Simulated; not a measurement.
# C2H4BN: one molecule under many settings, part 2 of 2

Gaussian basis; the settings change from run to run. The steps go on from the part before.

## Step 7: rPW86-PBE/6-31++G**

Options: charge +1, multiplicity 2, density fitting with def2-universal-jkfit.

The input, in.yaml:

```yaml
crystal:
  periodic: [false, false, false]
  atoms:
    - {symbol: C, position_ang: [-0.386309, 1.935528, -0.918841]}
    - {symbol: C, position_ang: [-0.047563, 0.979563, -0.265355]}
    - {symbol: B, position_ang: [0.399795, -0.207695, 0.584884]}
    - {symbol: N, position_ang: [0.008715, -1.496634, 0.250830]}
    - {symbol: H, position_ang: [-0.684229, 2.781136, -1.494425]}
    - {symbol: H, position_ang: [1.090831, -0.041395, 1.546605]}
    - {symbol: H, position_ang: [0.282191, -2.302698, 0.784939]}
    - {symbol: H, position_ang: [-0.571332, -1.704806, -0.544436]}
basis:
  gaussian: {orbitals: "6-31++G**", fitting: {mean_field: def2-universal-jkfit}}
total_charge: 1
magnetization: {spin_polarized: true, initial_magnetization: 1}
hamiltonian: {xc: {name: rPW86-PBE}}
output: {forces: true}
```

Run with:

```sh
dft run in.yaml --threads 2 --pin off --events-out ev --progress --plain --max-ram 4352MiB
```

Log:

```text
Functional definition: rPW86-PBE
  name "rPW86-PBE"
  cite "Murray, Lee & Langreth, J. Chem. Theory Comput. 5, 2754 (2009) doi:10.1021/ct900365q"
  cite "Perdew, Burke & Ernzerhof, Phys. Rev. Lett. 77, 3865 (1996) doi:10.1103/PhysRevLett.77.3865"
  parent pbe
  exchange = rpw86_x
  correlation = pbe_c
374 factors; integrals over basis functions are off by at most 2.4e-1 eV
mean field evaluation 1: about -4282.2924 eV, gradient 7.1e1 eV
mean field evaluation 2: about -4235.1496 eV, gradient 1.1e2 eV
mean field evaluation 4: about -4298.8164 eV, gradient 3.0e1 eV
mean field evaluation 8: about -4304.7902 eV, gradient 7.1e0 eV
mean field evaluation 16: about -4305.1550 eV, gradient 4.6e-3 eV
mean field evaluation 32: about -4305.1562 eV, gradient 1.5e-2 eV
mean field evaluation 64: about -4305.1569 eV, gradient 2.0e-3 eV
mean field -4305.15686966 eV, -158.2115968199 hartree, gradient 2.6e-6 eV, S^2 0.757850; 10 other end points of the search recorded, 0 dependent functions left out
the calculation of the forces begins
reference -4305.15701543 eV, -158.2116021766 hartree; 14, 13 occupied and 86, 87 virtual orbitals, 374 factors
Total energy: -4305.15701543 eV, -158.2116021766 hartree
Atom 0 at    -0.386309     1.935528    -0.918841 Å, force    -1.073374     3.059368    -2.040603 eV/Å
Atom 1 at    -0.047563     0.979563    -0.265355 Å, force     1.149228    -3.619032     2.299481 eV/Å
Atom 2 at     0.399795    -0.207695     0.584884 Å, force     0.698217     1.659024     0.828974 eV/Å
Atom 3 at     0.008715    -1.496634     0.250830 Å, force    -0.533178    -0.553625    -0.377012 eV/Å
Atom 4 at    -0.684229     2.781136    -1.494425 Å, force    -0.131406     0.433478    -0.294410 eV/Å
Atom 5 at     1.090831    -0.041395     1.546605 Å, force     0.020089     0.058311    -0.154914 eV/Å
Atom 6 at     0.282191    -2.302698     0.784939 Å, force     0.243494    -0.700992     0.455399 eV/Å
Atom 7 at    -0.571332    -1.704806    -0.544436 Å, force    -0.373071    -0.336532    -0.716917 eV/Å
Dipole moment:    -0.184652    -0.184460    -0.219393 e Å
```

Wall time 46 s (2 threads of Arm Neoverse V1, shared host).

Largest force 4.439 eV/Å, ⟨S²⟩ 0.758.

## Step 8: LC-wPBE/ANO-RCC-VTZP

Options: atoms shaken by 0.03 Å, density fitting with cc-pVTZ-jkfit, a point charge of 0.50 e beside it.

The input, in.yaml:

```yaml
crystal:
  periodic: [false, false, false]
  atoms:
    - {symbol: C, position_ang: [-0.429240, 1.909645, -0.897904]}
    - {symbol: C, position_ang: [-0.068323, 0.944966, -0.345353]}
    - {symbol: B, position_ang: [0.418572, -0.227783, 0.543841]}
    - {symbol: N, position_ang: [0.057700, -1.492210, 0.224095]}
    - {symbol: H, position_ang: [-0.721679, 2.760219, -1.495892]}
    - {symbol: H, position_ang: [1.107086, -0.066175, 1.559804]}
    - {symbol: H, position_ang: [0.307421, -2.316819, 0.733368]}
    - {symbol: H, position_ang: [-0.568502, -1.694844, -0.493607]}
basis:
  gaussian: {orbitals: ANO-RCC-VTZP, fitting: {mean_field: cc-pVTZ-jkfit}, point_charges: [{charge: 0.50, position_ang: [6.030, 0.319, -0.618]}]}
hamiltonian: {xc: {name: LC-wPBE}}
output: {forces: true}
```

Launched as before.

Log:

```text
Functional definition: LC-wPBE
  name "LC-wPBE"
  cite "Vydrov & Scuseria, J. Chem. Phys. 125, 234109 (2006) doi:10.1063/1.2409292"
  cite "Heyd & Scuseria, J. Chem. Phys. 120, 7274 (2004) doi:10.1063/1.1668634"
  cite "Ernzerhof & Perdew, J. Chem. Phys. 109, 3313 (1998) doi:10.1063/1.476928"
  cite "Perdew, Burke & Ernzerhof, Phys. Rev. Lett. 77, 3865 (1996) doi:10.1103/PhysRevLett.77.3865"
  parent pbe
  parameter omega = 0.4/bohr
  exchange = pbe_x_sr(omega) + exact_x_lr(omega)
  correlation = pbe_c
436 factors; integrals over basis functions are off by at most 4.0e-1 eV
436 factors; integrals over basis functions are off by at most 7.7e-3 eV
mean field evaluation 1: about -4300.0734 eV, gradient 5.2e1 eV
mean field evaluation 2: about -4302.2134 eV, gradient 4.1e1 eV
mean field evaluation 4: about -4305.2174 eV, gradient 1.7e0 eV
mean field evaluation 8: about -4305.2248 eV, gradient 3.2e-2 eV
mean field -4305.22481706 eV, -158.2140938408 hartree, gradient 3.9e-5 eV, S^2 0.000000; 0 other end points of the search recorded, 0 dependent functions left out
the calculation of the forces begins
reference -4305.22481707 eV, -158.2140938411 hartree; 14, 14 occupied and 162, 162 virtual orbitals, 436 factors
Total energy: -4305.22481707 eV, -158.2140938411 hartree
Relativity: scalar
Atom 0 at    -0.429240     1.909645    -0.897904 Å, force    -1.074181     3.139641    -2.335594 eV/Å
Atom 1 at    -0.068323     0.944966    -0.345353 Å, force     1.283704    -2.844070     2.357720 eV/Å
Atom 2 at     0.418572    -0.227783     0.543841 Å, force     0.632233     1.393346     0.855319 eV/Å
Atom 3 at     0.057700    -1.492210     0.224095 Å, force     0.374106    -1.185635     0.643462 eV/Å
Atom 4 at    -0.721679     2.760219    -1.495892 Å, force     0.046569    -0.385449     0.426085 eV/Å
Atom 5 at     1.107086    -0.066175     1.559804 Å, force    -0.407475     0.087419    -0.872620 eV/Å
Atom 6 at     0.307421    -2.316819     0.733368 Å, force     0.161639     0.011956     0.307945 eV/Å
Atom 7 at    -0.568502    -1.694844    -0.493607 Å, force    -0.997014    -0.226373    -1.385778 eV/Å
Dipole moment:    -0.199890    -0.341997    -0.108177 e Å
```

Run time: 4.5 s. Hardware: 2 threads of Arm Neoverse V1, shared host; peak memory 0.35 GiB.

Largest force 4.058 eV/Å, dipole 1.97 D.

## Step 9: rPW86-PBE/x2c-TZVPPall

The input, in.yaml:

```yaml
crystal:
  periodic: [false, false, false]
  atoms:
    - {symbol: C, position_ang: [-0.386309, 1.935528, -0.918841]}
    - {symbol: C, position_ang: [-0.047563, 0.979563, -0.265355]}
    - {symbol: B, position_ang: [0.399795, -0.207695, 0.584884]}
    - {symbol: N, position_ang: [0.008715, -1.496634, 0.250830]}
    - {symbol: H, position_ang: [-0.684229, 2.781136, -1.494425]}
    - {symbol: H, position_ang: [1.090831, -0.041395, 1.546605]}
    - {symbol: H, position_ang: [0.282191, -2.302698, 0.784939]}
    - {symbol: H, position_ang: [-0.571332, -1.704806, -0.544436]}
basis:
  gaussian: {orbitals: x2c-TZVPPall}
hamiltonian: {xc: {name: rPW86-PBE}}
```

Launched as before.

Log:

```text
Functional definition: rPW86-PBE
  name "rPW86-PBE"
  cite "Murray, Lee & Langreth, J. Chem. Theory Comput. 5, 2754 (2009) doi:10.1021/ct900365q"
  cite "Perdew, Burke & Ernzerhof, Phys. Rev. Lett. 77, 3865 (1996) doi:10.1103/PhysRevLett.77.3865"
  parent pbe
  exchange = rpw86_x
  correlation = pbe_c
921 factors; their error is unknown
mean field evaluation 1: about -4304.1199 eV, gradient 8.3e1 eV
mean field evaluation 2: about -4273.9251 eV, gradient 1.3e2 eV
mean field evaluation 4: about -4317.1080 eV, gradient 2.4e1 eV
mean field evaluation 8: about -4318.4608 eV, gradient 1.3e-1 eV
mean field evaluation 16: about -4318.4461 eV, gradient 2.9e-4 eV
mean field -4318.44610268 eV, -158.6999671257 hartree, gradient 2.9e-5 eV, S^2 0.000000; 0 other end points of the search recorded, 0 dependent functions left out
reference -4318.44620634 eV, -158.6999709352 hartree; 14, 14 occupied and 166, 166 virtual orbitals, 921 factors
Total energy: -4318.44620634 eV, -158.6999709352 hartree
Relativity: scalar
```

Wall time 3.9 s (2 threads of Arm Neoverse V1, shared host).

## Step 10: SVWN5/pcseg-2

This run has multiplicity 3, a point charge of 2.00 e beside it, relativity set to scalar.

Changes to in.yaml since step 9:

```diff
@@ -12,3 +12,5 @@
 basis:
-  gaussian: {orbitals: x2c-TZVPPall}
-hamiltonian: {xc: {name: rPW86-PBE}}
+  gaussian: {orbitals: pcseg-2, point_charges: [{charge: 2.00, position_ang: [4.179, 0.577, -0.979]}]}
+magnetization: {spin_polarized: true, initial_magnetization: 2}
+hamiltonian: {xc: {name: SVWN5}, pseudopotentials: {relativity: scalar}}
+output: {forces: true}
```

Same command.

Log:

```text
Functional definition: SVWN5
  name "SVWN5"
  cite "Dirac, Proc. Camb. Phil. Soc. 26, 376 (1930) doi:10.1017/S0305004100016108"
  cite "Slater, Phys. Rev. 81, 385 (1951) doi:10.1103/PhysRev.81.385"
  cite "Vosko, Wilk & Nusair, Can. J. Phys. 58, 1200 (1980) doi:10.1139/p80-159"
  exchange = slater_x
  correlation = vwn5_c
858 factors; their error is unknown
mean field evaluation 1: about -4252.5948 eV, gradient 5.2e1 eV
mean field evaluation 2: about -4225.5248 eV, gradient 8.4e1 eV
mean field evaluation 4: about -4261.8348 eV, gradient 2.5e1 eV
mean field evaluation 8: about -4266.0968 eV, gradient 2.6e0 eV
mean field evaluation 16: about -4266.0580 eV, gradient 6.8e-3 eV
mean field evaluation 32: about -4266.0580 eV, gradient 6.5e-6 eV
mean field evaluation 64: about -4266.0133 eV, gradient 2.2e-1 eV
a density is far from that of the atoms, so the factors are made again for it
1121 factors; integrals over basis functions are off by at most 9.0e-4 eV
mean field evaluation 96: about -4266.0579 eV, gradient 1.7e-2 eV
mean field -4266.05787308 eV, -156.7747351978 hartree, gradient 6.6e-6 eV, S^2 2.003083; 0 other end points of the search recorded, 0 dependent functions left out
the calculation of the forces begins
reference -4266.05792094 eV, -156.7747369565 hartree; 15, 13 occupied and 161, 163 virtual orbitals, 1121 factors
Total energy: -4266.05792094 eV, -156.7747369565 hartree
Relativity: scalar
Atom 0 at    -0.386309     1.935528    -0.918841 Å, force    -1.155709     2.453711    -1.650266 eV/Å
Atom 1 at    -0.047563     0.979563    -0.265355 Å, force     1.425775    -3.482813     2.873037 eV/Å
Atom 2 at     0.399795    -0.207695     0.584884 Å, force     2.663699     2.599742    -1.246442 eV/Å
Atom 3 at     0.008715    -1.496634     0.250830 Å, force    -0.362987    -0.742954    -0.271127 eV/Å
Atom 4 at    -0.684229     2.781136    -1.494425 Å, force    -0.201080     0.421717    -0.295229 eV/Å
Atom 5 at     1.090831    -0.041395     1.546605 Å, force     0.195508     0.363425    -0.451478 eV/Å
Atom 6 at     0.282191    -2.302698     0.784939 Å, force     0.203875    -0.640004     0.481147 eV/Å
Atom 7 at    -0.571332    -1.704806    -0.544436 Å, force    -0.433493    -0.293000    -0.683895 eV/Å
Dipole moment:    -1.901820    -0.255104    -0.141746 e Å
```

Run time: 11 s. Hardware: 2 threads of Arm Neoverse V1, shared host; peak memory 0.37 GiB.

Largest force 4.735 eV/Å, dipole 9.24 D, ⟨S²⟩ 2.003.

## Step 11: All runs side by side

```tsv
level	charge	multiplicity	geometry	functions	energy (eV)	time
B2GP-PLYP/6-31G*	0	3	shaken	68	-4290.023	6.5 s
HSE06/ANO-RCC-VTZP	0	1	relaxed	176	-4302.982	4.1 s
LC-wPBE/STO-3G	0	1	relaxed	24	-4247.482	0.35 s
PBEsol/aug-cc-pVDZ	0	1	relaxed	128	-4281.040	1.6 s
wB97X-V/6-31++G**	0	1	relaxed	100	-4303.895	5.5 s
rPW86-PBE/6-31++G**	1	2	relaxed	100	-4305.157	46 s
LC-wPBE/ANO-RCC-VTZP	0	1	shaken, point charge	176	-4305.225	4.5 s
rPW86-PBE/x2c-TZVPPall	0	1	relaxed	180	-4318.446	3.9 s
SVWN5/pcseg-2	0	3	relaxed, point charge	176	-4266.058	11 s
```

## Step 12: Outcome

This closing draws on all 2 parts.

| quantity | value |
| --- | --- |
| runs | 9 |
| quickest | LC-wPBE/STO-3G, 0.35 s |
| slowest | rPW86-PBE/6-31++G**, 46 s |
| spread of total energies, same state and geometry | 71.0 eV |

In words: rPW86-PBE/6-31++G** took 130 times as long as LC-wPBE/STO-3G. The jobs differ in tasks and options as well as level. The totals spread over 71 eV; they can't be compared across methods or bases. At the PBE0-D4/def2-TZVP geometry and in the same state, runs without warnings or point charges leave forces up to 2.38 eV/Å (PBEsol/aug-cc-pVDZ).
